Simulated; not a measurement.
**GaAs (F-43m): Yb in place of Ga**

What happens around Yb in place of Ga in GaAs (F-43m)? The defect sits in a supercell of 32 host atoms, whose cell is held.

Program: an electronic-structure code. Level of theory: DFT PBE+U (U_eff = 6 eV on Yb 4f), scalar-relativistic, plane waves, PAW. These are calculated values, not measurements.

### Step 1. The structure to begin with

The cell holds 32 atoms (As16Ga15Yb): a = 9.952 Å, b = 9.952 Å, c = 9.952 Å, α = 109.47°, β = 109.47°, γ = 109.47°.

The coordinates of this cell stand in the input of its own run.

The host was relaxed before at PBE: a = 5.746 Å, b = 5.746 Å, c = 5.746 Å, α = 90.00°, β = 90.00°, γ = 90.00° (conventional cell), 23.714 Å³/atom.

Places, in fractions of the supercell: Yb in place of Ga at (0.250, 0.500, 0.250). The start keeps the symmetry of the ideal site.

### Step 2. The perfect crystal in the supercell of 32 atoms

Contents of input.yaml:

```yaml
crystal:
  lattice:
    - [-5.7459815546, -5.7459815546, 5.7459815546]
    - [5.7459815546, 5.7459815546, 5.7459815546]
    - [-5.7459815546, 5.7459815546, -5.7459815546]
  atoms:
    - { symbol: Ga, position: [0.25, 0.5, 0.25] }
    - { symbol: Ga, position: [0.5, 0.5, 0.0] }
    - { symbol: Ga, position: [0.25, 0.75, 0.0] }
    - { symbol: Ga, position: [0.75, 0.5, 0.75] }
    - { symbol: Ga, position: [0.5, 0.75, 0.75] }
    - { symbol: Ga, position: [0.25, 0.0, 0.75] }
    - { symbol: Ga, position: [0.0, 0.5, 0.5] }
    - { symbol: Ga, position: [0.75, 0.75, 0.5] }
    - { symbol: Ga, position: [0.5, 0.0, 0.5] }
    - { symbol: Ga, position: [0.25, 0.25, 0.5] }
    - { symbol: Ga, position: [0.0, 0.75, 0.25] }
    - { symbol: Ga, position: [0.75, 0.0, 0.25] }
    - { symbol: Ga, position: [0.5, 0.25, 0.25] }
    - { symbol: Ga, position: [0.0, 0.0, 0.0] }
    - { symbol: Ga, position: [0.75, 0.25, 0.0] }
    - { symbol: Ga, position: [0.0, 0.25, 0.75] }
    - { symbol: As, position: [0.0, 0.25, 0.0] }
    - { symbol: As, position: [0.25, 0.25, 0.75] }
    - { symbol: As, position: [0.0, 0.5, 0.75] }
    - { symbol: As, position: [0.5, 0.25, 0.5] }
    - { symbol: As, position: [0.25, 0.5, 0.5] }
    - { symbol: As, position: [0.0, 0.75, 0.5] }
    - { symbol: As, position: [0.75, 0.25, 0.25] }
    - { symbol: As, position: [0.5, 0.5, 0.25] }
    - { symbol: As, position: [0.25, 0.75, 0.25] }
    - { symbol: As, position: [0.0, 0.0, 0.25] }
    - { symbol: As, position: [0.75, 0.5, 0.0] }
    - { symbol: As, position: [0.5, 0.75, 0.0] }
    - { symbol: As, position: [0.25, 0.0, 0.0] }
    - { symbol: As, position: [0.75, 0.75, 0.75] }
    - { symbol: As, position: [0.5, 0.0, 0.75] }
    - { symbol: As, position: [0.75, 0.0, 0.5] }
basis:
  ecutwfc: 420
  xc_grid: 2
kpoints:
  mp_grid: { grid: [3, 3, 3], shift: [0.0, 0.0, 0.0] }
hamiltonian:
  xc: pbe
scf:
  occupations: { method: gaussian, width: 0.05 }
output:
  forces: true
  stress: true
  eigenvalues: true
  write_density: true
  write_potential: true
  elf: true
  volumetric_format: npy
```

Started as:

```console
> dft run input.yaml --threads 8 --pin off --max-ram 16384MiB --backend cpu --events-out ev --progress --plain --runs-dir out
```

The log of the run, cut to the lines that bear on the results:

```text
Warning: RAYON_NUM_THREADS=8 ignored (pool sized by the plan → 8); use --threads N
[...]
Pseudopotentials: kind: paw
Pseudopotential: Ga, paw, valence charge 13, recommended cutoff 420 eV (normal), Ga.paw
Pseudopotential: As, paw, valence charge 15, recommended cutoff 420 eV (normal), As.paw
Functional definition: PBE
[...]
Crystal: 32 atoms, lattice volume = 758.844 Å³
Basis set: ecut = 420 eV, 14771 PW (Γ), exchange–correlation on 144×144×144 points (8 copies of the dense FFT grid, shifted against one another)
Bands: 269, of which v1, the nominal top of the filled ones, is band 224 counted from 1 (223 counted from 0)
Symmetry: 384 space group operations
[...]
E sigma→0 (E₀):  -138237.744654 eV
Entropy (-TS):   -0.000290 eV (-0.009 meV/atom)
Fermi energy:    7.624452 eV
[...]
--- Forces (eV/Å), atoms counted from 1 ---
  atom   1  Ga     0.00000000     0.00000000    -0.00000000
  atom   2  Ga     0.00000000    -0.00000000     0.00000000
  atom   3  Ga     0.00000000     0.00000000    -0.00000000
  atom   4  Ga     0.00000000     0.00000000     0.00000000
  atom   5  Ga     0.00000000     0.00000000    -0.00000000
  atom   6  Ga     0.00000000     0.00000000     0.00000000
  atom   7  Ga     0.00000000    -0.00000000    -0.00000000
  atom   8  Ga     0.00000000    -0.00000000     0.00000000
[...]
--- Stress (GPa, compression-positive) ---
       -0.046184      -0.000000      -0.000000
        0.000000      -0.046184       0.000000
        0.000000       0.000000      -0.046184
  P = ⅓ Tr σ = -0.0462 GPa (-0.462 kbar)
--- Band table (eV) ---
[...]
```

It took 26 s on 8 threads of Arm Neoverse V1, shared host; peak memory 3.6 GiB.

Read off: volume 23.714 Å³/atom, pressure -0.05 GPa, mesh gap 0.16 eV.

[end of part 1 of 3]
